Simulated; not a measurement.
# MoC (triplet): B2PLYP, RPA-PBE over vertical spin and charge gaps, def2-TZVPP

How well do these functionals follow the top wave-function level for MoC (triplet) over vertical spin and charge gaps?

Program: an electronic-structure code, Gaussian basis. Level of theory: def2-TZVPP, all electrons in the functionals, frozen cores in the correlation of double hybrids and RPA. These are calculated values, not measurements.

Plan: B2PLYP, RPA-PBE, at charge 0, triplet; charge 0, singlet; charge 0, quintet; charge 1, doublet; charge 1, quartet.

11 further runs of the same task are left out: 7 for a known fault of the program, 4 set aside as unsound or not needed.

**1. The geometry**

The geometry is a PBE0/def2-TZVP stationary point (not a proven minimum). No spin-orbit coupling is included. Elements past krypton take def2 core potentials.

2 atoms, charge 0, spin multiplicity 3.

Atoms are counted from 1 here; the program's logs count them from 0.

Bond lengths: Mo1–C2 1.654 Å.

No dispersion term is added.

The geometry shown and the zero of energy belong to the point charge 0, triplet. The yardstick, UCCSD(T), and other wave-function levels (R restricted, U unrestricted, valence and pair active spaces) come from earlier runs.

**2. B2PLYP, charge 0, triplet**

The input, in.yaml:

```yaml
crystal:
  periodic: [false, false, false]
  atoms:
    - {symbol: Mo, position_ang: [0.000000, 0.000000, 0.000000]}
    - {symbol: C, position_ang: [0.000000, 0.000000, 1.653600]}
basis:
  gaussian: {orbitals: def2-TZVPP}
magnetization: {spin_polarized: true, initial_magnetization: 2}
hamiltonian: {xc: {name: B2PLYP}}
correlation: {electrons: outside_noble_gas}
```

Launch:

```sh
$ dft run in.yaml --threads 1 --pin off --events-out ev --progress --plain --max-ram 4096MiB --backend cpu
```

Output:

```text
Functional definition: B2PLYP
  name "B2PLYP"
  cite "Grimme, J. Chem. Phys. 124, 034108 (2006) doi:10.1063/1.2148954"
  cite "Becke, Phys. Rev. A 38, 3098 (1988) doi:10.1103/PhysRevA.38.3098"
  cite "Lee, Yang & Parr, Phys. Rev. B 37, 785 (1988) doi:10.1103/PhysRevB.37.785"
  parameter a = 0.53
  parameter c = 0.27
  exchange = (1 - a)*b88_x + a*exact_x
  correlation = (1 - c)*lyp_c + c*(mp2_os + mp2_ss)
579 factors; integrals over basis functions are off by at most 1.0e-3 eV
mean field evaluation 1: about -2869.7280 eV, gradient 4.6e1 eV
mean field evaluation 2: about -2869.8467 eV, gradient 4.6e1 eV
mean field evaluation 4: about -2877.9917 eV, gradient 1.3e1 eV
mean field evaluation 8: about -2878.8548 eV, gradient 6.9e-1 eV
mean field evaluation 16: about -2878.8980 eV, gradient 6.1e-3 eV
mean field evaluation 32: about -2878.9083 eV, gradient 1.1e0 eV
mean field evaluation 64: about -2834.1569 eV, gradient 8.9e1 eV
mean field evaluation 96: about -2879.3582 eV, gradient 7.9e-6 eV
mean field evaluation 128: about -2878.8980 eV, gradient 1.3e-5 eV
mean field evaluation 160: about -2878.8980 eV, gradient 2.0e-5 eV
mean field evaluation 192: about -2879.0760 eV, gradient 4.5e0 eV
mean field evaluation 224: about -2879.3371 eV, gradient 6.4e-1 eV
mean field evaluation 256: about -2872.7200 eV, gradient 2.1e1 eV
mean field evaluation 288: about -2874.6083 eV, gradient 1.8e0 eV
mean field -2879.35824929 eV, -105.8144639623 hartree, gradient 6.6e-6 eV, S^2 2.509982; 15 other end points of the search recorded, 0 dependent functions left out
5 core orbitals not correlated: weight in the atoms' cores, before any rotation towards them, 0.991 or more for the frozen orbitals, at most 0.005 for the correlated occupied ones
reference -2879.35837350 eV, -105.8144685271 hartree; 6, 4 occupied and 76, 78 virtual orbitals, 579 factors
second order -12.28688901 eV of doubles, -0.00000000 eV of singles
Total energy: -2882.67583354 eV, -105.9363829346 hartree
```

It took 25 s on 1 thread of AMD EPYC 7R13, shared host.

From the report: ⟨S²⟩ of the determinant 2.510 (pure triplet: 2.00). The determinant is far from a pure spin state, so its energy mixes those of several spin states (harmless only where they are near-degenerate, as at dissociation).

**3. B2PLYP, charge 0, singlet**

Changes to in.yaml since step 2:

```diff
@@ -7,3 +7,3 @@
   gaussian: {orbitals: def2-TZVPP}
-magnetization: {spin_polarized: true, initial_magnetization: 2}
+magnetization: {spin_polarized: true, initial_magnetization: 0}
 hamiltonian: {xc: {name: B2PLYP}}
```

Launched as before.

Output:

```text
Functional definition: B2PLYP
  name "B2PLYP"
  cite "Grimme, J. Chem. Phys. 124, 034108 (2006) doi:10.1063/1.2148954"
  cite "Becke, Phys. Rev. A 38, 3098 (1988) doi:10.1103/PhysRevA.38.3098"
  cite "Lee, Yang & Parr, Phys. Rev. B 37, 785 (1988) doi:10.1103/PhysRevB.37.785"
  parameter a = 0.53
  parameter c = 0.27
  exchange = (1 - a)*b88_x + a*exact_x
  correlation = (1 - c)*lyp_c + c*(mp2_os + mp2_ss)
579 factors; integrals over basis functions are off by at most 1.0e-3 eV
mean field evaluation 1: about -2864.3189 eV, gradient 5.4e1 eV
mean field evaluation 2: about -2864.4349 eV, gradient 5.3e1 eV
mean field evaluation 4: about -2875.4084 eV, gradient 1.5e1 eV
mean field evaluation 8: about -2876.5580 eV, gradient 7.5e-1 eV
mean field evaluation 16: about -2878.1703 eV, gradient 9.8e-1 eV
mean field evaluation 32: about -2878.8983 eV, gradient 9.2e-3 eV
mean field evaluation 64: about -2878.4233 eV, gradient 2.4e0 eV
mean field evaluation 96: about -2878.8942 eV, gradient 1.3e-1 eV
mean field evaluation 128: about -2867.2989 eV, gradient 3.2e1 eV
mean field -2878.89832538 eV, -105.7975620704 hartree, gradient 4.0e-6 eV, S^2 1.002917; 10 other end points of the search recorded, 0 dependent functions left out
5 core orbitals not correlated: weight in the atoms' cores, before any rotation towards them, 0.993 or more for the frozen orbitals, at most 0.004 for the correlated occupied ones
reference -2878.89845592 eV, -105.7975668677 hartree; 5, 5 occupied and 77, 77 virtual orbitals, 579 factors
second order -13.70479688 eV of doubles, -0.00000000 eV of singles
Total energy: -2882.59875108 eV, -105.9335502066 hartree
```

Wall time 19 s (1 thread of AMD EPYC 7R13, shared host).

From the report: ⟨S²⟩ of the determinant 1.003 (pure singlet: 0.00). The determinant is far from a pure spin state, so its energy mixes those of several spin states (harmless only where they are near-degenerate, as at dissociation).

From charge 0, triplet: +7.4 kJ/mol.

**4. B2PLYP, charge 0, quintet**

Changes to in.yaml since step 3:

```diff
@@ -7,3 +7,3 @@
   gaussian: {orbitals: def2-TZVPP}
-magnetization: {spin_polarized: true, initial_magnetization: 0}
+magnetization: {spin_polarized: true, initial_magnetization: 4}
 hamiltonian: {xc: {name: B2PLYP}}
```

Launched as before.

Output:

```text
Functional definition: B2PLYP
  name "B2PLYP"
  cite "Grimme, J. Chem. Phys. 124, 034108 (2006) doi:10.1063/1.2148954"
  cite "Becke, Phys. Rev. A 38, 3098 (1988) doi:10.1103/PhysRevA.38.3098"
  cite "Lee, Yang & Parr, Phys. Rev. B 37, 785 (1988) doi:10.1103/PhysRevB.37.785"
  parameter a = 0.53
  parameter c = 0.27
  exchange = (1 - a)*b88_x + a*exact_x
  correlation = (1 - c)*lyp_c + c*(mp2_os + mp2_ss)
579 factors; integrals over basis functions are off by at most 1.0e-3 eV
mean field evaluation 1: about -2875.1128 eV, gradient 2.8e1 eV
mean field evaluation 2: about -2875.2283 eV, gradient 2.8e1 eV
mean field evaluation 4: about -2877.8167 eV, gradient 1.4e1 eV
mean field evaluation 8: about -2878.7002 eV, gradient 6.5e-1 eV
mean field evaluation 16: about -2878.7586 eV, gradient 7.2e-3 eV
mean field evaluation 32: about -2878.3371 eV, gradient 4.5e0 eV
mean field -2878.75858549 eV, -105.7924267242 hartree, gradient 4.1e-6 eV, S^2 6.139296; 4 other end points of the search recorded, 0 dependent functions left out
5 core orbitals not correlated: weight in the atoms' cores, before any rotation towards them, 0.993 or more for the frozen orbitals, at most 0.005 for the correlated occupied ones
reference -2878.75870146 eV, -105.7924309860 hartree; 7, 3 occupied and 75, 79 virtual orbitals, 579 factors
second order -10.94246655 eV of doubles, -0.00000000 eV of singles
Total energy: -2881.71316743 eV, -105.9010056078 hartree
```

It took 5.5 s on 1 thread of AMD EPYC 7R13, shared host.

From the report: ⟨S²⟩ of the determinant 6.139 (pure quintet: 6.00).

From charge 0, triplet: +92.9 kJ/mol.

**5. B2PLYP, charge 1, doublet**

Changes to in.yaml since step 4:

```diff
@@ -7,3 +7,4 @@
   gaussian: {orbitals: def2-TZVPP}
-magnetization: {spin_polarized: true, initial_magnetization: 4}
+total_charge: 1
+magnetization: {spin_polarized: true, initial_magnetization: 1}
 hamiltonian: {xc: {name: B2PLYP}}
```

Launched as before.

Output:

```text
Functional definition: B2PLYP
  name "B2PLYP"
  cite "Grimme, J. Chem. Phys. 124, 034108 (2006) doi:10.1063/1.2148954"
  cite "Becke, Phys. Rev. A 38, 3098 (1988) doi:10.1103/PhysRevA.38.3098"
  cite "Lee, Yang & Parr, Phys. Rev. B 37, 785 (1988) doi:10.1103/PhysRevB.37.785"
  parameter a = 0.53
  parameter c = 0.27
  exchange = (1 - a)*b88_x + a*exact_x
  correlation = (1 - c)*lyp_c + c*(mp2_os + mp2_ss)
579 factors; integrals over basis functions are off by at most 1.0e-3 eV
mean field evaluation 1: about -2857.8201 eV, gradient 5.9e1 eV
mean field evaluation 2: about -2857.9641 eV, gradient 5.9e1 eV
mean field evaluation 4: about -2869.4779 eV, gradient 2.3e1 eV
mean field evaluation 8: about -2871.8967 eV, gradient 4.4e-1 eV
mean field evaluation 16: about -2871.9516 eV, gradient 1.1e-2 eV
mean field evaluation 32: about -2871.9516 eV, gradient 8.8e-6 eV
mean field evaluation 64: about -2857.9238 eV, gradient 3.8e1 eV
mean field evaluation 96: about -2863.0646 eV, gradient 4.9e0 eV
mean field -2871.95161619 eV, -105.5422752162 hartree, gradient 8.8e-6 eV, S^2 0.955091; 6 other end points of the search recorded, 0 dependent functions left out
5 core orbitals not correlated: weight in the atoms' cores, before any rotation towards them, 0.993 or more for the frozen orbitals, at most 0.005 for the correlated occupied ones
reference -2871.95173159 eV, -105.5422794571 hartree; 5, 4 occupied and 77, 78 virtual orbitals, 579 factors
second order -12.14960812 eV of doubles, -0.00000000 eV of singles
Total energy: -2875.23212578 eV, -105.6628317201 hartree
```

Run time: 9 s. Hardware: 1 thread of AMD EPYC 7R13, shared host.

From the report: ⟨S²⟩ of the determinant 0.955 (pure doublet: 0.75).

From charge 0, triplet: +718.2 kJ/mol.

**6. B2PLYP, charge 1, quartet**

Changes to in.yaml since step 5:

```diff
@@ -8,3 +8,3 @@
 total_charge: 1
-magnetization: {spin_polarized: true, initial_magnetization: 1}
+magnetization: {spin_polarized: true, initial_magnetization: 3}
 hamiltonian: {xc: {name: B2PLYP}}
```

Same command.

Output:

```text
Functional definition: B2PLYP
  name "B2PLYP"
  cite "Grimme, J. Chem. Phys. 124, 034108 (2006) doi:10.1063/1.2148954"
  cite "Becke, Phys. Rev. A 38, 3098 (1988) doi:10.1103/PhysRevA.38.3098"
  cite "Lee, Yang & Parr, Phys. Rev. B 37, 785 (1988) doi:10.1103/PhysRevB.37.785"
  parameter a = 0.53
  parameter c = 0.27
  exchange = (1 - a)*b88_x + a*exact_x
  correlation = (1 - c)*lyp_c + c*(mp2_os + mp2_ss)
579 factors; integrals over basis functions are off by at most 1.0e-3 eV
mean field evaluation 1: about -2865.1624 eV, gradient 4.0e1 eV
mean field evaluation 2: about -2865.3050 eV, gradient 4.0e1 eV
mean field evaluation 4: about -2869.5781 eV, gradient 2.2e1 eV
mean field evaluation 8: about -2871.7395 eV, gradient 8.3e-1 eV
mean field evaluation 16: about -2871.8060 eV, gradient 8.8e-3 eV
mean field evaluation 32: about -2871.6656 eV, gradient 9.7e-1 eV
mean field -2871.80600389 eV, -105.5369240628 hartree, gradient 9.6e-6 eV, S^2 3.882783; 4 other end points of the search recorded, 0 dependent functions left out
5 core orbitals not correlated: weight in the atoms' cores, before any rotation towards them, 0.993 or more for the frozen orbitals, at most 0.005 for the correlated occupied ones
reference -2871.80611497 eV, -105.5369281451 hartree; 6, 3 occupied and 76, 79 virtual orbitals, 579 factors
second order -10.44465610 eV of doubles, -0.00000000 eV of singles
Total energy: -2874.62617212 eV, -105.6405633337 hartree
```

It took 4.6 s on 1 thread of AMD EPYC 7R13, shared host.

From the report: ⟨S²⟩ of the determinant 3.883 (pure quartet: 3.75).

From charge 0, triplet: +776.7 kJ/mol.

(Part 1 of 2 ends here.)
